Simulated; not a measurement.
# Si on Mo (100), part 2 of 4

Aim: for Mo, prepare the clean (100) slab, then find where and how strongly Si adsorbs.

DFT LDA, scalar-relativistic, plane waves, PAW. The steps go on from the part before.

### Step 4. Si put at a top (Mo) site

input.yaml reads:

```yaml
crystal:
  lattice:
    - [3.1113246204, 0.0, 0.0]
    - [0.0, 3.1113246204, 0.0]
    - [0.0, 0.0, 25.2226492409]
  atoms:
    - { symbol: Mo, position: [0.5, 0.5, 0.3369986998] }
    - { symbol: Mo, position: [0.0, 0.0, 0.398675897] }
    - { symbol: Mo, position: [0.5, 0.5, 0.4587746558] }
    - { symbol: Mo, position: [0.0, 0.0, 0.522861545] }
    - { symbol: Mo, position: [0.5, 0.5, 0.5771433068] }
    - { symbol: Si, position: [0.5, 0.5, 0.6826040764] }
basis:
  ecutwfc: 420
kpoints:
  mp_grid: { grid: [9, 9, 1] }
hamiltonian:
  xc: lda
scf:
  occupations: { method: gaussian, width: 0.1 }
output:
  forces: true
  eigenvalues: true
  write_density: true
  write_potential: true
  elf: true
  volumetric_format: npy
relax:
  adjacent_minimum: "off"
  f_tol: 0.03
  max_steps: 70
  constraints: [{ sites: [0, 1] }]
efield:
  axis: 3
  dipole_correction: true
```

Command:

```sh
$ dft run input.yaml --threads 1 --pin off --max-ram 2560MiB --backend cpu --events-out ev --progress --plain --runs-dir out
```

Output:

```text
Warning: RAYON_NUM_THREADS=1 ignored (pool sized by the plan → 1); use --threads N
Engine: dft, aarch64-unknown-linux-gnu
Pseudopotentials: kind: paw
Pseudopotential: Mo, paw, valence charge 14, recommended cutoff 420 eV (normal), Mo.paw
Pseudopotential: Si, paw, valence charge 4, recommended cutoff 420 eV (normal), Si.paw
Functional definition: SPW92
  exchange = slater_x
  correlation = pw_c
Crystal: 6 atoms, lattice volume = 244.164 Å³
Basis set: ecut = 420 eV, 4821 PW (Γ)
Bands: 45, of which v1, the nominal top of the filled ones, is band 37 counted from 1 (36 counted from 0)
Symmetry: 8 space group operations
Space group: P4mm (ITA 99), of the structure as read, at distance tolerance 6.3e-5 Å
k-points: 15 of 81
Non-local potential: Mo, projectors of the file, l = 0: 3, l = 1: 2, l = 2: 2, l = 3: 1
Non-local potential: Si, projectors of the file, l = 0: 2, l = 1: 2, l = 2: 2
PAW form: soft (Blöchl's): semilocal exchange-correlation on the pseudo side does not see the compensation charge
PAW frozen core: Mo, regenerated for the run's functional, and the local potential with it (the file was generated under x = pbe(κ = 0.804, μ = 0.2195149727645171), c = pbe(β = 0.06672455060314922))
PAW frozen core: Si, regenerated for the run's functional, and the local potential with it (the file was generated under x = pbe(κ = 0.804, μ = 0.2195149727645171), c = pbe(β = 0.06672455060314922))
PAW one-centre angular grid: Mo, 590 points (default); XC on 64 Gauss nodes
PAW one-centre angular grid: Si, 110 points (default); XC on 64 Gauss nodes
Initial density: superposition of atomic densities (neutral atoms: chi_scale 0, normalization atom), corrected by the library's trained network
Initial wavefunctions: pseudopotential atomic-orbital guess
Functional: x = slater, c = lda
SCF iter   1: F=—  HF=-24817.637523 eV  |F-HF|=—  |Δ(HF+E_count)|=         —  Δρ=9.44e-3  dr2=1.71e0  ethr=1.77e-3  p=-0.040 e·Å  D=-3.00e-2 V/Å  ΔV_dip=0.76 eV  dr2_dipole=4.90e-1  V_vac-E_F(+/−)=5.07/4.32 eV  ⟨swp⟩=8.6  Hψ=3289  notcnv=0
efield: sawtooth ramp at fractional position 0.9598 (placed from the atoms, in the widest stretch of the axis that holds none; the zero of the levels goes with the place), width 0.1000; the density the first Hamiltonian is built on has a dipole p = -0.040 e·Å; the dipole correction subtracts the counter field D = -3.00e-2 V/Å, which shifts the + side's vacuum level by +0.76 eV against the − side's; the planar-averaged density in the ramp window peaks in size at 1.3e-5 e/Å³
preconditioner: auto → LDOS  [metal: Δε(μ)=0.013 eV  Ē_g=3.977 eV  σ=0.100 eV  W_gap=0.07  n_scr=44 (ndim 8)  ℏωp=13.9 eV  f_vac=0.510  D(μ)=8.02/eV (n_scr^D=62)  β→1.0]
SCF iter   2: F=—  HF=-24817.580348 eV  |F-HF|=—  |Δ(HF+E_count)|=   5.72e-2  Δρ=3.65e-3  dr2=5.99e-2  ethr=1.77e-3  p=-0.042 e·Å  D=-3.14e-2 V/Å  ΔV_dip=0.79 eV  dr2_dipole=5.55e-4  V_vac-E_F(+/−)=5.07/4.28 eV  ⟨swp⟩=1.8  Hψ=824  notcnv=0  defer=12
SCF iter   3: F=—  HF=-24817.574128 eV  |F-HF|=—  |Δ(HF+E_count)|=   6.22e-3  Δρ=1.61e-3  dr2=1.19e-2  ethr=8.10e-5  p=-0.046 e·Å  D=-3.40e-2 V/Å  ΔV_dip=0.86 eV  dr2_dipole=2.59e-4  V_vac-E_F(+/−)=5.13/4.28 eV  ⟨swp⟩=2.0  Hψ=930  notcnv=0  defer=22
SCF iter   4: F=—  HF=-24817.572978 eV  |F-HF|=—  |Δ(HF+E_count)|=   1.15e-3  Δρ=4.16e-4  dr2=2.29e-3  ethr=1.61e-5  p=-0.046 e·Å  D=-3.37e-2 V/Å  ΔV_dip=0.85 eV  dr2_dipole=2.55e-4  V_vac-E_F(+/−)=5.14/4.29 eV  ⟨swp⟩=2.3  Hψ=872  notcnv=0  defer=17
SCF iter   5: F=—  HF=-24817.572853 eV  |F-HF|=—  |Δ(HF+E_count)|=   1.25e-4  Δρ=1.30e-4  dr2=1.56e-4  ethr=3.09e-6  p=-0.046 e·Å  D=-3.37e-2 V/Å  ΔV_dip=0.85 eV  dr2_dipole=1.53e-7  V_vac-E_F(+/−)=5.15/4.30 eV  ⟨swp⟩=2.0  Hψ=858  notcnv=0  defer=16
SCF iter   6: F=—  HF=-24817.572855 eV  |F-HF|=—  |Δ(HF+E_count)|=   2.16e-6  Δρ=5.53e-5  dr2=3.14e-5  ethr=2.10e-7  p=-0.045 e·Å  D=-3.36e-2 V/Å  ΔV_dip=0.85 eV  dr2_dipole=1.00e-5  V_vac-E_F(+/−)=5.15/4.30 eV  ⟨swp⟩=2.1  Hψ=878  notcnv=0  defer=16
SCF iter   7: F=-24817.572852 eV  HF=-24817.572855 eV  |F-HF|=2.98e-6  |Δ(HF+E_count)|=   5.37e-7  Δρ=1.27e-5  dr2=3.06e-6  ethr=3.04e-8  p=-0.045 e·Å  D=-3.35e-2 V/Å  ΔV_dip=0.85 eV  dr2_dipole=1.39e-6  V_vac-E_F(+/−)=5.15/4.31 eV  ⟨swp⟩=21.5  Hψ=6659  notcnv=0
SCF 1 converged in 7 iterations: F = -24817.572852 eV  dr2 = 3.06e-6
relax step   1: F+E_penalty+E_count = -24817.57285180 eV  Δ(F+E_penalty+E_count) = +0.000e0 eV  max|allowed force component| = 1.856e0 eV/Å  Δτ_max = 0.0000 Å  (7 SCF iters, dr2 threshold 2.25e-5 eV, accepted)
Initial density: handed on by an earlier stage of this run
Initial wavefunctions: those handed on with the density
iter 1 solved again at ethr=2.32e-3 eV; its pass at ethr=3.10e-3 eV (dr2=1.72e0 eV) is discarded
SCF iter   1: F=—  HF=-24817.904587 eV  |F-HF|=—  |Δ(HF+E_count)|=         —  Δρ=1.09e-2  dr2=1.82e0  ethr=2.32e-3  p=-0.045 e·Å  D=-3.35e-2 V/Å  ΔV_dip=0.85 eV  dr2_dipole=4.42e-1  V_vac-E_F(+/−)=5.20/4.35 eV  ⟨swp⟩=1.1  Hψ=2387  notcnv=0  defer=19
efield: sawtooth ramp at fractional position 0.9598 (handed on by an earlier solve), width 0.1000; the density the first Hamiltonian is built on has a dipole p = -0.045 e·Å; the dipole correction subtracts the counter field D = -3.35e-2 V/Å, which shifts the + side's vacuum level by +0.85 eV against the − side's; the planar-averaged density in the ramp window peaks in size at 1.1e-6 e/Å³
preconditioner: auto → LDOS  [metal: Δε(μ)=0.011 eV  Ē_g=3.983 eV  σ=0.100 eV  W_gap=0.06  n_scr=44 (ndim 8)  ℏωp=13.9 eV  f_vac=0.517  D(μ)=8.16/eV (n_scr^D=62)  β→1.0]
SCF iter   2: F=—  HF=-24817.847723 eV  |F-HF|=—  |Δ(HF+E_count)|=   5.69e-2  Δρ=8.19e-3  dr2=4.30e-1  ethr=2.32e-3  p=-0.041 e·Å  D=-3.03e-2 V/Å  ΔV_dip=0.77 eV  dr2_dipole=8.68e-2  V_vac-E_F(+/−)=5.12/4.35 eV  ⟨swp⟩=2.3  Hψ=1022  notcnv=0  defer=19
SCF iter   3: F=—  HF=-24817.798700 eV  |F-HF|=—  |Δ(HF+E_count)|=   4.90e-2  Δρ=2.81e-3  dr2=1.07e-1  ethr=5.81e-4  p=-0.050 e·Å  D=-3.71e-2 V/Å  ΔV_dip=0.94 eV  dr2_dipole=1.53e-2  V_vac-E_F(+/−)=5.28/4.34 eV  ⟨swp⟩=2.7  Hψ=1180  notcnv=0  defer=22
SCF iter   4: F=—  HF=-24817.791023 eV  |F-HF|=—  |Δ(HF+E_count)|=   7.68e-3  Δρ=1.01e-3  dr2=1.64e-2  ethr=1.45e-4  p=-0.048 e·Å  D=-3.57e-2 V/Å  ΔV_dip=0.90 eV  dr2_dipole=4.03e-3  V_vac-E_F(+/−)=5.24/4.34 eV  ⟨swp⟩=2.0  Hψ=865  notcnv=0  defer=22
SCF iter   5: F=—  HF=-24817.790092 eV  |F-HF|=—  |Δ(HF+E_count)|=   9.31e-4  Δρ=2.36e-4  dr2=1.63e-3  ethr=2.22e-5  p=-0.048 e·Å  D=-3.55e-2 V/Å  ΔV_dip=0.89 eV  dr2_dipole=4.80e-4  V_vac-E_F(+/−)=5.24/4.35 eV  ⟨swp⟩=1.9  Hψ=804  notcnv=0  defer=22
SCF iter   6: F=-24817.789985 eV  HF=-24817.789999 eV  |F-HF|=1.34e-5  |Δ(HF+E_count)|=   9.30e-5  Δρ=5.80e-5  dr2=1.88e-5  ethr=1.35e-7  p=-0.047 e·Å  D=-3.52e-2 V/Å  ΔV_dip=0.89 eV  dr2_dipole=1.91e-7  V_vac-E_F(+/−)=5.23/4.35 eV  ⟨swp⟩=22.5  Hψ=7787  notcnv=0
SCF 2 converged in 6 iterations: F = -24817.789985 eV  dr2 = 1.88e-5
relax step   2: F+E_penalty+E_count = -24817.78998533 eV  Δ(F+E_penalty+E_count) = -2.171e-1 eV  max|allowed force component| = 6.462e-1 eV/Å  Δτ_max = 0.1939 Å  (6 SCF iters, dr2 threshold 1.00e-4 eV, accepted)
iter 1 solved again at ethr=4.15e-4 eV; its pass at ethr=3.10e-3 eV (dr2=3.07e-1 eV) is discarded
SCF iter   1: F=—  HF=-24817.824449 eV  |F-HF|=—  |Δ(HF+E_count)|=         —  Δρ=6.01e-3  dr2=2.96e-1  ethr=4.15e-4  p=-0.047 e·Å  D=-3.52e-2 V/Å  ΔV_dip=0.89 eV  dr2_dipole=4.48e-2  V_vac-E_F(+/−)=5.24/4.35 eV  ⟨swp⟩=1.5  Hψ=2176  notcnv=0  defer=24
efield: sawtooth ramp at fractional position 0.9598 (handed on by an earlier solve), width 0.1000; the density the first Hamiltonian is built on has a dipole p = -0.047 e·Å; the dipole correction subtracts the counter field D = -3.52e-2 V/Å, which shifts the + side's vacuum level by +0.89 eV against the − side's; the planar-averaged density in the ramp window peaks in size at 3.9e-6 e/Å³
preconditioner: auto → LDOS  [metal: Δε(μ)=0.007 eV  Ē_g=3.998 eV  σ=0.100 eV  W_gap=0.04  n_scr=44 (ndim 8)  ℏωp=13.9 eV  f_vac=0.518  D(μ)=6.83/eV (n_scr^D=46)  β→1.0]
SCF iter   2: F=—  HF=-24817.805516 eV  |F-HF|=—  |Δ(HF+E_count)|=   1.89e-2  Δρ=3.04e-3  dr2=5.43e-2  ethr=4.01e-4  p=-0.048 e·Å  D=-3.57e-2 V/Å  ΔV_dip=0.90 eV  dr2_dipole=7.90e-3  V_vac-E_F(+/−)=5.25/4.35 eV  ⟨swp⟩=2.3  Hψ=916  notcnv=0  defer=24
SCF iter   3: F=—  HF=-24817.801247 eV  |F-HF|=—  |Δ(HF+E_count)|=   4.27e-3  Δρ=1.83e-3  dr2=1.94e-2  ethr=7.33e-5  p=-0.046 e·Å  D=-3.43e-2 V/Å  ΔV_dip=0.87 eV  dr2_dipole=4.57e-4  V_vac-E_F(+/−)=5.21/4.34 eV  ⟨swp⟩=2.9  Hψ=1096  notcnv=0  defer=24
SCF iter   4: F=—  HF=-24817.799567 eV  |F-HF|=—  |Δ(HF+E_count)|=   1.68e-3  Δρ=5.68e-4  dr2=1.69e-3  ethr=2.62e-5  p=-0.046 e·Å  D=-3.43e-2 V/Å  ΔV_dip=0.86 eV  dr2_dipole=6.63e-5  V_vac-E_F(+/−)=5.20/4.34 eV  ⟨swp⟩=2.0  Hψ=830  notcnv=0  defer=24
SCF iter   5: F=—  HF=-24817.799312 eV  |F-HF|=—  |Δ(HF+E_count)|=   2.55e-4  Δρ=1.55e-4  dr2=2.14e-4  ethr=2.28e-6  p=-0.047 e·Å  D=-3.45e-2 V/Å  ΔV_dip=0.87 eV  dr2_dipole=1.59e-5  V_vac-E_F(+/−)=5.21/4.34 eV  ⟨swp⟩=2.2  Hψ=976  notcnv=0  defer=24
SCF iter   6: F=-24817.799291 eV  HF=-24817.799298 eV  |F-HF|=6.61e-6  |Δ(HF+E_count)|=   1.48e-5  Δρ=3.53e-5  dr2=8.05e-6  ethr=3.53e-8  p=-0.047 e·Å  D=-3.46e-2 V/Å  ΔV_dip=0.87 eV  dr2_dipole=9.70e-8  V_vac-E_F(+/−)=5.21/4.34 eV  ⟨swp⟩=20.6  Hψ=7340  notcnv=0
SCF 3 converged in 6 iterations: F = -24817.799291 eV  dr2 = 8.05e-6
relax step   3: F+E_penalty+E_count = -24817.79929092 eV  Δ(F+E_penalty+E_count) = -9.306e-3 eV  max|allowed force component| = 1.798e-1 eV/Å  Δτ_max = 0.0867 Å  (6 SCF iters, dr2 threshold 2.61e-5 eV, accepted)
[... 9 lines left out ...]
relax step   4: F+E_penalty+E_count = -24817.80455213 eV  Δ(F+E_penalty+E_count) = -5.261e-3 eV  max|allowed force component| = 4.535e-2 eV/Å  Δτ_max = 0.0476 Å  (6 SCF iters, dr2 threshold 2.50e-6 eV, accepted)
SCF iter   1: F=—  HF=-24817.804701 eV  |F-HF|=—  |Δ(HF+E_count)|=         —  Δρ=3.11e-4  dr2=5.51e-4  ethr=1.25e-5  p=-0.047 e·Å  D=-3.52e-2 V/Å  ΔV_dip=0.89 eV  dr2_dipole=2.00e-5  V_vac-E_F(+/−)=5.22/4.33 eV  ⟨swp⟩=2.0  Hψ=1111  notcnv=0  defer=1
efield: sawtooth ramp at fractional position 0.9598 (handed on by an earlier solve), width 0.1000; the density the first Hamiltonian is built on has a dipole p = -0.047 e·Å; the dipole correction subtracts the counter field D = -3.52e-2 V/Å, which shifts the + side's vacuum level by +0.89 eV against the − side's; the planar-averaged density in the ramp window peaks in size at 2.2e-6 e/Å³
preconditioner: auto → LDOS  [metal: Δε(μ)=0.008 eV  Ē_g=3.980 eV  σ=0.100 eV  W_gap=0.05  n_scr=44 (ndim 8)  ℏωp=13.9 eV  f_vac=0.517  D(μ)=6.99/eV (n_scr^D=54)  β→1.0]
SCF iter   2: F=—  HF=-24817.804658 eV  |F-HF|=—  |Δ(HF+E_count)|=   4.35e-5  Δρ=2.01e-4  dr2=2.19e-4  ethr=7.44e-7  p=-0.047 e·Å  D=-3.50e-2 V/Å  ΔV_dip=0.88 eV  dr2_dipole=5.10e-6  V_vac-E_F(+/−)=5.22/4.34 eV  ⟨swp⟩=3.1  Hψ=1223  notcnv=0  defer=1
SCF iter   3: F=—  HF=-24817.804619 eV  |F-HF|=—  |Δ(HF+E_count)|=   3.92e-5  Δρ=4.63e-5  dr2=1.98e-5  ethr=2.96e-7  p=-0.047 e·Å  D=-3.51e-2 V/Å  ΔV_dip=0.89 eV  dr2_dipole=6.98e-7  V_vac-E_F(+/−)=5.22/4.33 eV  ⟨swp⟩=2.1  Hψ=986  notcnv=0  defer=1
SCF iter   4: F=—  HF=-24817.804704 eV  |F-HF|=—  |Δ(HF+E_count)|=   8.53e-5  Δρ=9.78e-6  dr2=1.85e-6  ethr=2.68e-8  p=-0.047 e·Å  D=-3.51e-2 V/Å  ΔV_dip=0.88 eV  dr2_dipole=1.88e-7  V_vac-E_F(+/−)=5.22/4.33 eV  ⟨swp⟩=2.7  Hψ=956  notcnv=0  defer=1
SCF iter   5: F=—  HF=-24817.804704 eV  |F-HF|=—  |Δ(HF+E_count)|=   2.06e-8  Δρ=3.81e-6  dr2=1.09e-7  ethr=2.50e-9  p=-0.047 e·Å  D=-3.51e-2 V/Å  ΔV_dip=0.88 eV  dr2_dipole=1.67e-8  V_vac-E_F(+/−)=5.22/4.34 eV  ⟨swp⟩=2.0  Hψ=838  notcnv=0  defer=1
SCF iter   6: F=-24817.804704 eV  HF=-24817.804704 eV  |F-HF|=5.29e-9  |Δ(HF+E_count)|=   7.93e-9  Δρ=1.04e-6  dr2=8.09e-9  ethr=1.35e-10  p=-0.047 e·Å  D=-3.51e-2 V/Å  ΔV_dip=0.88 eV  dr2_dipole=1.20e-9  V_vac-E_F(+/−)=5.22/4.34 eV  ⟨swp⟩=15.9  Hψ=5483  notcnv=0
SCF 5 converged in 6 iterations: F = -24817.804704 eV  dr2 = 8.09e-9
relax step   5: F+E_penalty+E_count = -24817.80470385 eV  Δ(F+E_penalty+E_count) = -1.517e-4 eV  max|allowed force component| = 2.296e-3 eV/Å  Δτ_max = 0.0079 Å  (6 SCF iters, accepted)
WARN: The output density's exchange-correlation potential varies sharply where the density is thin. Do not read a vacuum level from v_tot or v_xc, or from such a field of the output density. On a cell that repeats whose density bears no net charge and no dipole along the vacuum's axis use v_es (v_loc + v_h of the components); under efield.dipole_correction with no amplitude use v_es + v_field, which holds any external_charges[].barrier, or the levels of the report's work_function block, which leave it out; under a non-zero efield.amplitude the vacuum is tilted and has no level; on a cell that repeats and bears such a dipole with no correction it is tilted too, and efield.dipole_correction with no amplitude gives each side of its ramp a level where efield: is served; in a cell that repeats whose density bears a net charge (total_charge, or a fill off its count) it is curved and has none; of a slab under crystal.periodic whose density bears no net charge use v_es, which has a level on each side, short of where the two are joined; of another it falls or rises all the way out and has none; of a slab beside external_charges read slab_vacuum_level instead, which it has where they leave it neutral. The grid or the basis barely resolves most such structure, and the values can differ between equally converged runs; as a rule a tighter scf.convergence.dr2_threshold does not remove it. Where the density itself ripples (under the LDA too) a higher basis.ecutwfc lessens it. The files hold the spikes' plane waves up to the density's cutoff. Files: v_tot_of_output_density and the like, and their columns of v_z.tsv (output.write_potential); v_xc_of_output_density and the like, and their columns of v_comp_z.tsv (output.write_potential_components). Measured: with its Gaussian average of σ = 0.25 Å subtracted twice, the exchange-correlation potential is over 0.1 eV at 56 of the grid points where the equally averaged density (valence and model cores) is under 1e-3 e/Å³, and 0.208 eV at the most among them, at an averaged density of 1.1e-7 e/Å³. The input density's (outcome.potential() and, of a run that writes arrays, v_tot and v_xc) is over 0.1 eV, so measured, at 56 points of its own thin density, 0.203 eV at the most. See output.write_potential in the manual, Limitations
SCF converged after 6 iterations
Free energy (F): -24817.804704 eV
Harris-Foulkes:  -24817.804704 eV  (|F-HF|=5.29e-9)
Internal energy: -24817.769816 eV  (E = F + TS)
E sigma→0 (E₀):  -24817.787260 eV
Entropy (-TS):   -0.034888 eV (-5.815 meV/atom)
Fermi energy:    4.290805 eV
Dipole field:    D = -0.035118 V/Å  (p = -0.047387 e·Å, saw-weighted, corrected)
Work function:   Φ+ = 5.2204 eV   Φ− = 4.3346 eV
Levels:          The Fermi level and band energies are counted from a zero that moves with the ramp; work functions are not
--- Per-component energies (eV) ---
  E_band       = -1424.896719
  E_kinetic    = 2241.683257
  E_local      = -98771.442208  (includes V_loc(G=0)·N_el)
  E_nonlocal   = 769.896375
  E_hartree    = 48130.916567
  E_xc         = -961.523297
  E_vxc        = -1183.322145  (∫ρ·V_xc dr)
  E_paw        = -15933.523842  (= ΣΔE_a)
  E_vpaw       = -741.000473  (= ΣTr[D̂ρ^β])
  E_aug_tail   = 0.000166  (compensation charges beyond the density's cutoff)
  E_efield     = 0.000832  (sawtooth field / dipole correction)
  E_vefield    = -2.543554  (∫n·V_field dr)
  E_ewald      = 39703.773923
  E_core_change = 2.448412  (= ΣΔE_core)
  E_smearing   = -0.034888  (= −TS)
  E_closure    = -0.000000  (closes the sum)
  Σ components = -24817.804704   (vs F -24817.804704, Δ=0.00e0)
--- Forces (eV/Å), atoms counted from 1 ---
  atom   1  Mo     0.00000000     0.00000000     1.31534035
  atom   2  Mo    -0.00000000     0.00000000    -1.31250504
  atom   3  Mo     0.00000000     0.00000000    -0.00075978
  atom   4  Mo     0.00000000     0.00000000    -0.00079800
  atom   5  Mo     0.00000000     0.00000000    -0.00229598
  atom   6  Si     0.00000000     0.00000000     0.00105780
  max |Σ_I F_I| component: 3.93e-5 eV/Å
--- Band table (eV; the first three rows and the last of 15) ---
  k-point 0: bands = ["-56.7555", "-56.5031", "-56.3251", "-56.2639", "-55.9449", "-31.0818", "-30.9994", "-30.9994", "-30.8565", "-30.6233", "-30.6233", "-30.6046", "-30.3868", "-30.3868", "-30.2674", "-30.0798", "-30.0798", "-29.9436", "-29.7848", "-29.7848", "-4.1507", "-2.2386", "-0.9942", "-0.7399", "-0.5794", "0.1551", "0.6190", "0.9230", "1.8985", "2.6456", "3.0106", "3.0106", "3.2320", "3.4730", "3.4730", "4.0248", "4.1949", "4.1968", "4.2287", "4.2287", "5.5715", "5.6414", "5.6970", "5.6970", "6.4497"]
  k-point 1: bands = ["-56.7417", "-56.4968", "-56.3188", "-56.2704", "-55.9514", "-31.1205", "-31.0896", "-30.9709", "-30.8140", "-30.7106", "-30.6044", "-30.5286", "-30.4808", "-30.3819", "-30.1850", "-30.1293", "-30.0987", "-29.9189", "-29.8063", "-29.8022", "-3.9892", "-1.9890", "-0.8064", "-0.5516", "-0.4513", "0.2660", "0.7429", "0.9361", "1.9611", "2.6152", "2.7181", "2.7320", "2.9573", "3.5944", "3.6128", "3.7220", "3.8960", "4.2931", "4.8379", "4.8648", "4.9813", "5.3011", "5.8218", "6.2730", "6.5071"]
  k-point 2: bands = ["-56.7041", "-56.4808", "-56.3095", "-56.2807", "-55.9695", "-31.2522", "-31.2047", "-30.8904", "-30.8281", "-30.7920", "-30.5544", "-30.5478", "-30.5048", "-30.3669", "-30.1919", "-30.1537", "-30.1173", "-29.8957", "-29.8666", "-29.8249", "-3.5251", "-1.3405", "-0.4721", "-0.3511", "0.0865", "0.4518", "0.5793", "1.5202", "2.0584", "2.1497", "2.6156", "2.6995", "3.1729", "3.2122", "3.4193", "3.4804", "3.8699", "4.7968", "4.8146", "5.0920", "5.2246", "5.3087", "5.4189", "5.7866", "6.4444"]
  k-point 14: bands = ["-56.5858", "-56.4221", "-56.3435", "-56.2117", "-55.9945", "-31.4491", "-31.4330", "-31.0575", "-31.0033", "-30.7970", "-30.7600", "-30.6475", "-30.5396", "-30.4894", "-30.3793", "-30.1923", "-30.1804", "-30.1636", "-29.8628", "-29.8609", "-0.7992", "-0.3532", "-0.0193", "0.8373", "0.9498", "1.2117", "1.2811", "1.4228", "1.5269", "2.0512", "2.0552", "2.2562", "3.1028", "3.1153", "4.1531", "4.1955", "5.0462", "5.7621", "5.9079", "6.1423", "6.3249", "6.4001", "6.4522", "6.7677", "6.8301"]
--- Relaxed structure (5 steps of the walk, 5 accepted, 0 SCFs on fresh bases) ---
  F+E_penalty+E_count = -24817.80470385 eV   max|allowed force component| = 2.296e-3 eV/Å
  atoms:
    - { symbol: Mo, position: [0.5, 0.5, 0.33699869979999997] }
    - { symbol: Mo, position: [0.0, 0.0, 0.39867589699999995] }
    - { symbol: Mo, position: [0.5, 0.5, 0.45884665882325115] }
    - { symbol: Mo, position: [-6.190064295314943e-35, 0.0, 0.5223940654677646] }
    - { symbol: Mo, position: [0.5, 0.5, 0.579756988470203] }
    - { symbol: Si, position: [0.5, 0.5, 0.674617661331514] }
```

Run time: 97 s. Hardware: 1 thread of Arm Neoverse V2, shared host; peak memory 0.44 GiB.

Relaxation path:

| step | E - E(step 1) (eV/cell) | largest force component (eV/Å) |
| --- | --- | --- |
| 1 | 0.0000 | 1.8559 |
| 2 | -0.2171 | 0.6462 |
| 3 | -0.2264 | 0.1798 |
| 4 | -0.2317 | 0.0454 |
| 5 | -0.2319 | 0.0023 |

Step 1 is the start.

Read from this run: work function 5.22 eV (top face), 4.33 eV (bottom face); dipole along +c -0.047 e·Å per cell.

Density in a lattice plane of the grid's cell (edges 3.11 and 25.22 Å, at 0.500 of the third edge), which holds Mo and Si.

Ten even steps from '0' (0.00 e/Å³) to '9' (6.57 e/Å³):
```
000000
000000
000000
000000
000000
000000
000000
003730
001310
000000
006960
000000
005950
000100
000000
000000
000000
000000
000000
000000
```
Columns run along the first of these edges and rows up along the second, over one cell in 6 and 20 even steps from the bottom left corner. Atoms in the plane (fractional): Mo at (0.50, 0.34), Mo at (0.50, 0.46), Mo at (0.50, 0.58), Si at (0.50, 0.67).

ELF in the same plane.

Ten even steps from ' ' (0.00) to '@' (0.87):
```
            
            
            
            
..::++**++::
++@@@@@@@@@@
==##%%%%%%##
--..######..
++--==##==--
====::::::==
==::%%++%%::
--====--====
==::##**##::
==::::==::::
....      ..
            
            
            
            
            
```
Columns run along the first of these edges and rows up along the second, over one cell in 6 and 20 even steps from the bottom left corner. Atoms in the plane (fractional): Mo at (0.50, 0.34), Mo at (0.50, 0.46), Mo at (0.50, 0.58), Si at (0.50, 0.67).

Both are smooth fields of the valence electrons: close to the nuclei they are not physical.

The highest ELF values outside the cores: 0.92 beside Si, off the lines to its neighbours, 1.1 Å from Si; 0.81 on the Si–Mo line, 0.8 Å from Si; 0.49 between the atoms, 1.7 Å from Mo.

(Part 2 of 4 ends here.)
